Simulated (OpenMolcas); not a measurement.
# Cu⁴⁺ among point charges: CASSCF and CASPT2 levels and susceptibility, part 2 of 2

Aim: the splitting of the states of Cu⁴⁺ in the field of 4 point charges, its lowest levels with spin-orbit coupling and its magnetic susceptibility.

OpenMolcas 26.06; ANO-RCC-VDZP, DKH2, active space 7 electrons in 5 orbitals (3d), orbitals: per spin and parity. Surroundings: 4 point charges of -2.4 e arranged as a tetrahedron (Td), 1.74 Å from the ion.

### 6 CASPT2: IPEA 0.25, imaginary shift 0.1 (closed shells correlated: 3s 3p)

a.inp

```
>>> COPY JOB001 $Project.JobIph
&CASPT2
Multistate=10 1 2 3 4 5 6 7 8 9 10
NoMult
Frozen=5
IPEA=0.25
Imaginary=0.1
MaxIter=60
WThr=0.0 0.3 0.05
PrWF=0.5
NoMix
>>> COPY JOB002 $Project.JobIph
&CASPT2
Multistate=40 1 2 3 4 5 6 7 8 9 10 11 12 13 14 15 16 17 18 19 20 21 22
23 24 25 26 27 28 29 30 31 32 33 34 35 36 37 38 39 40
NoMult
Frozen=5
IPEA=0.25
Imaginary=0.1
MaxIter=60
WThr=0.0 0.3 0.05
PrWF=0.5
NoMix
```

What it wrote:

```text
Orbital specifications:
      -----------------------

      Symmetry species                           1
                                                 a
      Frozen orbitals                            5
      Inactive orbitals                          4
      Active orbitals                            5
      Secondary orbitals                        20
      Deleted orbitals                           0
      Number of basis functions                 34
Type of calculation                        SS-CASPT2
      Fock operator                              state-specific
      IPEA shift                                 0.25
      Real shift                                 0.00
      Imaginary shift                            0.10
      The input orbitals will be transformed to quasi-canonical
Reference energy:       -1660.5700502056
      E2 (Non-variational):      -0.3323860994
      Shift correction:          -0.0000514798
      E2 (Variational):          -0.3324375792
      Total energy:           -1660.9024877848
      Residual norm:              0.0000002838
      Reference weight:           0.96321
      Contributions to the CASPT2 correlation energy
      Active & Virtual Only:         -0.1265813111
      One Inactive Excited:          -0.1534957312
      Two Inactive Excited:          -0.0523090572
Reference energy:       -1660.5619576453
      E2 (Non-variational):      -0.3344470831
      Shift correction:          -0.0000531268
      E2 (Variational):          -0.3345002099
      Total energy:           -1660.8964578551
      Residual norm:              0.0000002338
      Reference weight:           0.96258
      Contributions to the CASPT2 correlation energy
      Active & Virtual Only:         -0.1276734049
      One Inactive Excited:          -0.1541619796
      Two Inactive Excited:          -0.0526116986
::    CASPT2 Root  1     Total energy:  -1660.90248778
::    CASPT2 Root  2     Total energy:  -1660.89645786
::    CASPT2 Root  3     Total energy:  -1660.89721829
::    CASPT2 Root  4     Total energy:  -1660.89482305
::    CASPT2 Root  5     Total energy:  -1660.88835001
::    CASPT2 Root  6     Total energy:  -1660.88717685
::    CASPT2 Root  7     Total energy:  -1660.88683303
::    CASPT2 Root  8     Total energy:  -1660.79812323
::    CASPT2 Root  9     Total energy:  -1660.79824541
::    CASPT2 Root 10     Total energy:  -1660.79821055
Orbital specifications:
      -----------------------

      Symmetry species                           1
                                                 a
      Frozen orbitals                            5
      Inactive orbitals                          4
      Active orbitals                            5
      Secondary orbitals                        20
      Deleted orbitals                           0
      Number of basis functions                 34
Type of calculation                        SS-CASPT2
      Fock operator                              state-specific
      IPEA shift                                 0.25
      Real shift                                 0.00
      Imaginary shift                            0.10
      The input orbitals will be transformed to quasi-canonical
Reference energy:       -1660.4531324981
      E2 (Non-variational):      -0.3418481759
      Shift correction:          -0.0000539154
      E2 (Variational):          -0.3419020913
      Total energy:           -1660.7950345894
      Residual norm:              0.0000001130
      Reference weight:           0.96162
      Contributions to the CASPT2 correlation energy
      Active & Virtual Only:         -0.1295619412
      One Inactive Excited:          -0.1581057968
      Two Inactive Excited:          -0.0541804379
Reference energy:       -1660.4531324981
      E2 (Non-variational):      -0.3415671852
      Shift correction:          -0.0000536422
      E2 (Variational):          -0.3416208274
      Total energy:           -1660.7947533255
      Residual norm:              0.0000001130
      Reference weight:           0.96170
      Contributions to the CASPT2 correlation energy
      Active & Virtual Only:         -0.1294851675
      One Inactive Excited:          -0.1578934304
      Two Inactive Excited:          -0.0541885873
::    CASPT2 Root  1     Total energy:  -1660.79503459
::    CASPT2 Root  2     Total energy:  -1660.79475333
::    CASPT2 Root  3     Total energy:  -1660.79443370
::    CASPT2 Root  4     Total energy:  -1660.79451553
::    CASPT2 Root  5     Total energy:  -1660.79447011
::    CASPT2 Root  6     Total energy:  -1660.79453561
::    CASPT2 Root  7     Total energy:  -1660.79190258
::    CASPT2 Root  8     Total energy:  -1660.79185406
::    CASPT2 Root  9     Total energy:  -1660.79192283
::    CASPT2 Root 10     Total energy:  -1660.76571545
::    CASPT2 Root 11     Total energy:  -1660.76587001
::    CASPT2 Root 12     Total energy:  -1660.76598036
::    CASPT2 Root 13     Total energy:  -1660.75762548
::    CASPT2 Root 14     Total energy:  -1660.75757575
::    CASPT2 Root 15     Total energy:  -1660.75762966
::    CASPT2 Root 16     Total energy:  -1660.75320328
::    CASPT2 Root 17     Total energy:  -1660.75350042
::    CASPT2 Root 18     Total energy:  -1660.75947799
::    CASPT2 Root 19     Total energy:  -1660.76006100
::    CASPT2 Root 20     Total energy:  -1660.75948280
::    CASPT2 Root 21     Total energy:  -1660.75443068
::    CASPT2 Root 22     Total energy:  -1660.75488232
::    CASPT2 Root 23     Total energy:  -1660.75424928
::    CASPT2 Root 24     Total energy:  -1660.75318649
::    CASPT2 Root 25     Total energy:  -1660.75284623
::    CASPT2 Root 26     Total energy:  -1660.75279094
::    CASPT2 Root 27     Total energy:  -1660.74792910
::    CASPT2 Root 28     Total energy:  -1660.74797784
::    CASPT2 Root 29     Total energy:  -1660.66547205
::    CASPT2 Root 30     Total energy:  -1660.66393828
```

This run: 4.2 s of run time, 1 thread, shared host.

SS-CASPT2: lowest energy less the reference's lowest, -0.3324 hartree; reference weights 0.957 to 0.963.

States without spin-orbit coupling:

```
state  degeneracy  E (cm-1)  free-ion L (%)
  4A2           1         0         F (100)
  4T2           3      1387         F (100)
  4T1           3      3300         F (100)
  4T1           3     22890         P (100)
   2E           2     23614          G (96)
  2A1           1     23693         G (100)
  2T1           3     23706          G (97)
  2T2           3     24273          G (99)
  2T1           3     29987          H (63)
  2T1           3     31344          H (59)
  2T2           3     31797          H (94)
  2T1           3     32475          H (76)
   2E           2     32732          H (90)
  2T2           3     32822          D (94)
   2E           2     33916          D (90)
  2A2           1     52019         F (100)
  2T2           3     52375         F (100)
  2T1           3     52647         F (100)
   2E           2     81068         D (100)
  2T2           3     81300         D (100)
```

With spin-orbit coupling:

```tsv
E (cm-1)	Degeneracy	Label	2S+1	g
0	4	Γ8	4	
1270	4	Γ8	4	
1690	2	Γ6	4	1.06 1.06 1.06
2590	2	Γ7	4	3.79 3.79 3.79
2760	4	Γ8	4	
3160	2	Γ6	4	0.93 0.93 0.93
4220	4	Γ8	4	
5100	2	Γ7	4	1.79 1.79 1.79
5530	4	Γ8	4	
23220	4	Γ8	4	
23230	2	Γ7	4	2.66 2.66 2.66
23610	2	Γ6	2	3.91 3.91 3.91
23630	4	Γ8	4	
23770	4	Γ8	2	
24490	4	Γ8	2	
24500	2	Γ6	4	2.61 2.61 2.61
25450	2	Γ6	2	1.92 1.92 1.92
25460	4	Γ8	2	
25970	2	Γ7	2	2.62 2.62 2.62
30390	4	Γ8	2	
31740	4	Γ8	2	
31850	2	Γ6	2	0.19 0.19 0.19
32220	2	Γ7	2	3.88 3.88 3.88
32340	2	Γ6	2	1.01 1.01 1.01
```

Powder χT (cm³ K/mol): 3.94 at 2 K, 3.94 at 5 K, 3.95 at 10 K, 3.96 at 20 K, 4.00 at 50 K, 4.06 at 100 K, 4.13 at 150 K, 4.19 at 200 K, 4.25 at 250 K, 4.31 at 300 K.

### 7 The methods side by side

A. CASSCF
B. SS-CASPT2, IPEA 0.25, imaginary shift 0.1 (closed shells correlated: 3s 3p)

```
method  ground state  first state of that spin (cm-1)  first gap with spin-orbit (cm-1)  χT at 300 K
     A           4A2                         4T2 1776                            1448.3         4.15
     B           4A2                         4T2 1387                            1272.7         4.31
```

### 8 What came out

The summary covers parts 1 to 2.

| quantity | value |
| --- | --- |
| method | SS-CASPT2, IPEA 0.25, imaginary shift 0.1 (closed shells correlated: 3s 3p) |
| spin-free ground state | 4A2, 1-fold in its orbital part |
| first state of the same spin within the active space | 4T2 at 1390 cm⁻¹ |
| lowest level | 4-fold Γ8 |
| next level | 1272.7 cm⁻¹ |
| χT at 300 K | 4.31 cm³ K/mol |
| effective moment at 300 K | 5.87 μB |

Cost by method:

```
                                              method  time of its own steps  time with the reference
                                           A. CASSCF                   10 s                     10 s
B. SS-CASPT2, IPEA 0.25, imaginary shift 0.1, +3s 3p                  4.2 s                     14 s
```

Times are of one thread on a shared host.

What this shows: The spin-free ground state (4A2) comes to 100 % from free-ion F terms and keeps the highest spin of the shell. χT at 300 K is 4.31, against 1.88 cm³ K/mol for the spin alone, so orbital moment adds to it. CASPT2 does not keep the components of a term degenerate, and the means are used. The field of point charges can differ much from that of real complexes. Point charges carry no covalency, so the field is a model and not that of real ligands.

Of two timed runs behind this, the shorter took 4.2 s of wall time and the longer 10 s, on one thread (processor not recorded).
